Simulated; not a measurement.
# Li: stress in a strained cell

Aim: deform Li (equal xx and yy strain of -1 %) and compute stress, forces and field gradients with LAPW, PAW and all-electron datasets made for the crystal.

Method: DFT PBE, scalar-relativistic.

## (1) The structure to begin with

Symmetry: R-3m, No. 166, trigonal system. Conventional cell: a = 3.101 Å, b = 3.101 Å, c = 22.765 Å, α = 90.00°, β = 90.00°, γ = 120.00°. Li (site symmetry -3m) has 12 Li at 3.10 Å as nearest neighbours. Around Li (site symmetry 3m) lie 12 Li at 3.09 to 3.10 Å.

As a file:

```
Li
1.0
     1.55050    0.89518    7.58830
    -1.55050    0.89518    7.58830
     0.00000   -1.79036    7.58830
Li
3
Cartesian
  0.0000 0.0000 0.0000
  0.0000 0.0000 5.0538
  0.0000 0.0000 17.7111
```

Atoms are numbered in the order of the input: Li1, Li2, Li3.

## (2) After the deformation

Space group R-3m before, R-3m after.

## (3) Full-potential LAPW

Contents of input.yaml:

```yaml
crystal:
  lattice:
    - [1.534993976, 0.8862291852, 7.5883]
    - [-1.534993976, 0.8862291852, 7.5883]
    - [0.0, -1.7724583706, 7.5883]
  atoms:
    - { symbol: Li, position: [0.0, 0.0, 0.0] }
    - { symbol: Li, position: [0.222, 0.222, 0.222] }
    - { symbol: Li, position: [0.778, 0.778, 0.778] }
kpoints:
  mp_grid: { grid: [12, 12, 12] }
  band_path:
    path:
      - [0.0, 0.0, 0.0]
      - [0.5, 0.5, 0.5]
      - [0.8242402357, 0.1757597643, 0.5]
      - [0.5, -0.1757597643, 0.1757597643]
      - [0.5, 0.0, 0.0]
      - [0.0, 0.0, 0.0]
      - [0.3378798821, -0.3378798821, 0.0]
      - [0.6621201179, 0.0, 0.3378798821]
      - [0.5, 0.0, 0.5]
    npoints: 5
scf:
  occupations: { method: fermi_dirac, width: 0.05 }
hamiltonian:
  xc: pbe
  pseudopotentials: { kind: all_electron, lapw: { basis_error: 0.001 } }
output:
  forces: true
  stress: true
  eigenvalues: true
```

Launch:

```sh
dft run input.yaml --threads 1 --pin off --max-ram 6144MiB --backend cpu --events-out ev --progress --plain --runs-dir out
```

The program printed (excerpt; [...] marks lines left out):

```text
LAPW: plane waves up to 4.126 Å⁻¹, error target 1.0e-3 eV per atom; small_component_spin mean_spin; Li in spheres of 1.535 Å, 3 of its electrons in bands, Dirac shells []
[...]
Pseudopotentials: kind: all_electron
Pseudopotential: Li, LAPW, valence charge 3, Koelling and Harmon's equation, gaussian nucleus
Functional definition: PBE
[...]
Crystal: 3 atoms, lattice volume = 61.937 Å³
Basis set: ecut = 64.8758369976791 eV, 63 PW (Γ), FFT grids on a1−a3, a2−a3, a3, exchange–correlation at level 2
Bands: 9, of which v1, the nominal top of the filled ones, is band 5 counted from 1 (4 counted from 0)
Symmetry: 12 space group operations
Space group: R-3m (ITA 166), of the structure as read, at distance tolerance 4.0e-5 Å
k-points: 189 of 1728
[...]
SCF iter   1: F=—  HF=-614.070297 eV  |F-HF|=—  |Δ(HF+E_count)|=         —  Δρ=1.75e-3  dr2=2.59e-3  ethr=2.92e-5  ⟨swp⟩=4.4  Hψ=14938  notcnv=0
[...]
the basis was enlarged: its passes take 4.5 MiB over the memory plan, 1 of 1 planned eigensolver slots
[...]
SCF iter   6: F=-614.067686 eV  HF=-614.067686 eV  |F-HF|=2.50e-11  |Δ(HF+E_count)|=   1.35e-8  Δρ=3.44e-7  dr2=1.84e-10  ethr=2.89e-9  ⟨swp⟩=2.0  Hψ=5359  notcnv=0
[...]
NSCF: frozen V_eff on 41 k-points
SCF converged after 6 iterations
Free energy (F): -614.067686 eV
[...]
E sigma→0 (E₀):  -614.061844 eV
Entropy (-TS):   -0.011685 eV (-3.895 meV/atom)
Fermi energy:    0.826382 eV
[...]
--- Forces (eV/Å), atoms counted from 1 ---
  atom   1  Li    -0.00000000     0.00000000    -0.00000000
  atom   2  Li     0.00000000    -0.00000000     0.00909739
  atom   3  Li     0.00000000     0.00000000    -0.00909739
[...]
--- Stress (GPa, compression-positive) ---
       -0.096442       0.000000       0.000000
        0.000000      -0.096442       0.000000
        0.000000       0.000000      -0.625618
  P = ⅓ Tr σ = -0.2728 GPa (-2.728 kbar)
--- Band table (eV; the first three rows and the last of 189) ---
  k-point 0: bands = ["-45.6934", "-45.6809", "-45.6761", "-2.6959", "-0.7702", "-0.7694", "6.3338", "6.3604", "13.6054"]
[...]
```

It took 6.3 s on 1 thread of Intel Xeon Platinum 8375C at 2.90GHz (Ice Lake), shared host; peak memory 0.29 GiB.

This run gives: pressure -0.27 GPa; no gap; largest force 0.009 eV/Å.

## (4) Frozen-core PAW

Contents of input.yaml:

```yaml
crystal:
  lattice:
    - [1.534993976, 0.8862291852, 7.5883]
    - [-1.534993976, 0.8862291852, 7.5883]
    - [0.0, -1.7724583706, 7.5883]
  atoms:
    - { symbol: Li, position: [0.0, 0.0, 0.0] }
    - { symbol: Li, position: [0.222, 0.222, 0.222] }
    - { symbol: Li, position: [0.778, 0.778, 0.778] }
kpoints:
  mp_grid: { grid: [12, 12, 12] }
scf:
  occupations: { method: fermi_dirac, width: 0.05 }
hamiltonian:
  xc: pbe
  pseudopotentials: { kind: paw }
output:
  forces: true
  stress: true
  eigenvalues: true
  efg: { contact_densities: true }
```

Launch:

```sh
dft run input.yaml --threads 1 --pin off --max-ram 6144MiB --backend cpu --events-out ev --progress --plain --runs-dir out
```

The program printed (excerpt; [...] marks lines left out):

```text
[...]
Pseudopotentials: kind: paw
Pseudopotential: Li, paw, valence charge 3, recommended cutoff 420 eV (normal)
[... 1 set-up line as earlier in the session ...]
[...]
Crystal: 3 atoms, lattice volume = 61.937 Å³
Basis set: ecut = 420 eV, 1195 PW (Γ), FFT grids on a1−a3, a2−a3, a3, exchange–correlation on 48×48×108 points (8 copies of the dense FFT grid, shifted against one another)
Bands: 9, of which v1, the nominal top of the filled ones, is band 5 counted from 1 (4 counted from 0)
[... 2 set-up lines as earlier in the session ...]
k-points: 189 of 1728
[...]
SCF iter   1: F=—  HF=-614.071600 eV  |F-HF|=—  |Δ(HF+E_count)|=         —  Δρ=1.83e-4  dr2=2.66e-5  ethr=1.77e-3  ⟨swp⟩=4.1  Hψ=9771  notcnv=0
[...]
  atom   3  Li     0.00000000     0.00000000    -0.00912777
[...]
--- Stress (GPa, compression-positive) ---
       -0.105015       0.000000       0.000000
        0.000000      -0.105015       0.000000
        0.000000       0.000000      -0.634455
  P = ⅓ Tr σ = -0.2815 GPa (-2.815 kbar)
--- PAW observables at the nuclei: V_zz in 10²¹ V/m², potentials from the cell's mean, atoms counted from 1 ---
  atom   1  Li V_zz =    +0.001536   η = 0.0000   by run symmetry: allowed
            electrostatic potential = -161.303009 V   contact ρ = 94.743052 e/Å³
  atom   2  Li V_zz =    +0.002768   η = 0.0000   by run symmetry: allowed
            electrostatic potential = -161.314568 V   contact ρ = 94.746134 e/Å³
  atom   3  Li V_zz =    +0.002768   η = 0.0000   by run symmetry: allowed
            electrostatic potential = -161.314568 V   contact ρ = 94.746134 e/Å³
--- Band table (eV; the first three rows and the last of 189) ---
  k-point 0: bands = ["-45.5829", "-45.5704", "-45.5656", "-2.5848", "-0.6578", "-0.6571", "6.4455", "6.4720", "13.7139"]
[...]
```

Wall time 4.6 s (1 thread of Intel Xeon Platinum 8375C at 2.90GHz (Ice Lake), shared host); peak memory 0.41 GiB.

This run gives: pressure -0.28 GPa; no gap; largest force 0.009 eV/Å.

## (5) Datasets made for this crystal

input.yaml: that of step 4 with these lines changed.

```diff
@@ -15,3 +15,3 @@
   xc: pbe
-  pseudopotentials: { kind: paw }
+  pseudopotentials: { kind: all_electron, datasets: crystal }
 output:
```

Launch:

```sh
dft run input.yaml --threads 1 --pin off --max-ram 6144MiB --backend cpu --events-out ev --progress --plain --runs-dir out
```

The program printed (excerpt; [...] marks lines left out):

```text
[...]
[... 1 set-up line as earlier in the session ...]
Pseudopotential: Li, paw, valence charge 1, recommended cutoff 100 eV (normal), Koelling and Harmon's equation, gaussian nucleus
[... 1 set-up line as earlier in the session ...]
[...]
Crystal: 3 atoms, lattice volume = 61.937 Å³
Basis set: ecut = 100 eV, 151 PW (Γ), FFT grids on a1−a3, a2−a3, a3, exchange–correlation on 30×30×54 points (8 copies of the dense FFT grid, shifted against one another)
Bands: 6, of which v1, the nominal top of the filled ones, is band 2 counted from 1 (1 counted from 0)
[... 2 set-up lines as earlier in the session ...]
k-points: 189 of 1728
[...]
SCF iter   1: F=—  HF=-614.042098 eV  |F-HF|=—  |Δ(HF+E_count)|=         —  Δρ=2.59e-3  dr2=5.44e-3  ethr=1.75e-4  ⟨swp⟩=5.7  Hψ=8983  notcnv=0
[...]
  atom   2  Li     0.00000000    -0.00000000     0.00903937
  atom   3  Li     0.00000000     0.00000000    -0.00903937
[...]
--- Stress (GPa, compression-positive) ---
       -0.100474       0.000000       0.000000
        0.000000      -0.100474       0.000000
       -0.000000       0.000000      -0.629627
  P = ⅓ Tr σ = -0.2769 GPa (-2.769 kbar)
--- PAW observables at the nuclei: V_zz in 10²¹ V/m², potentials from the cell's mean, atoms counted from 1 ---
  atom   1  Li V_zz =    +0.001220   η = 0.0000   by run symmetry: allowed
            electrostatic potential = -161.306111 V   contact ρ = 94.747749 e/Å³
  atom   2  Li V_zz =    +0.002450   η = 0.0000   by run symmetry: allowed
            electrostatic potential = -161.317283 V   contact ρ = 94.750448 e/Å³
  atom   3  Li V_zz =    +0.002450   η = 0.0000   by run symmetry: allowed
            electrostatic potential = -161.317283 V   contact ρ = 94.750448 e/Å³
--- Band table (eV; the first three rows and the last of 189) ---
  k-point 0: bands = ["-2.6960", "-0.7703", "-0.7696", "6.3322"]
[...]
```

Wall time 4.7 s (1 thread of Intel Xeon Platinum 8375C at 2.90GHz (Ice Lake), shared host); peak memory 0.33 GiB.

Result: pressure -0.28 GPa; largest force 0.009 eV/Å.

## (6) Side by side

Stress (GPa, compression positive):

| method | xx | yy | zz | yz | xz | xy |
| --- | --- | --- | --- | --- | --- | --- |
| LAPW | -0.10 | -0.10 | -0.63 | 0.00 | 0.00 | 0.00 |
| PAW | -0.11 | -0.11 | -0.63 | 0.00 | 0.00 | 0.00 |
| crystal datasets | -0.10 | -0.10 | -0.63 | 0.00 | 0.00 | 0.00 |

Forces (eV/Å):

| atom | LAPW x | LAPW y | LAPW z | PAW x | PAW y | PAW z | crystal datasets x | crystal datasets y | crystal datasets z |
| --- | --- | --- | --- | --- | --- | --- | --- | --- | --- |
| Li1 | 0.000 | 0.000 | 0.000 | 0.000 | 0.000 | 0.000 | 0.000 | 0.000 | 0.000 |
| Li2 | 0.000 | 0.000 | 0.009 | 0.000 | 0.000 | 0.009 | 0.000 | 0.000 | 0.009 |
| Li3 | 0.000 | 0.000 | -0.009 | 0.000 | 0.000 | -0.009 | 0.000 | 0.000 | -0.009 |

| method | pressure (GPa) | largest force (eV/Å) | SCF cycles, all passes |
| --- | --- | --- | --- |
| LAPW | -0.27 | 0.009 | 6 |
| PAW | -0.28 | 0.009 | 6 |
| crystal datasets | -0.28 | 0.009 | 6 |

## (7) Summary of results

| quantity | value |
| --- | --- |
| pressure | LAPW -0.27, PAW -0.28, crystal datasets -0.28 GPa |
| largest shear or deviatoric stress (LAPW) | 0.35 GPa |

The largest part of the stress beyond the pressure is 0.35 GPa in size, in the zz component; the atoms are carried along and not relaxed. No run of the undeformed cell stands beside it, so the pressure holds what the given cell had before the change. PAW: stress within 0.01 GPa of LAPW. Crystal datasets: stress within 0.01 GPa of LAPW.
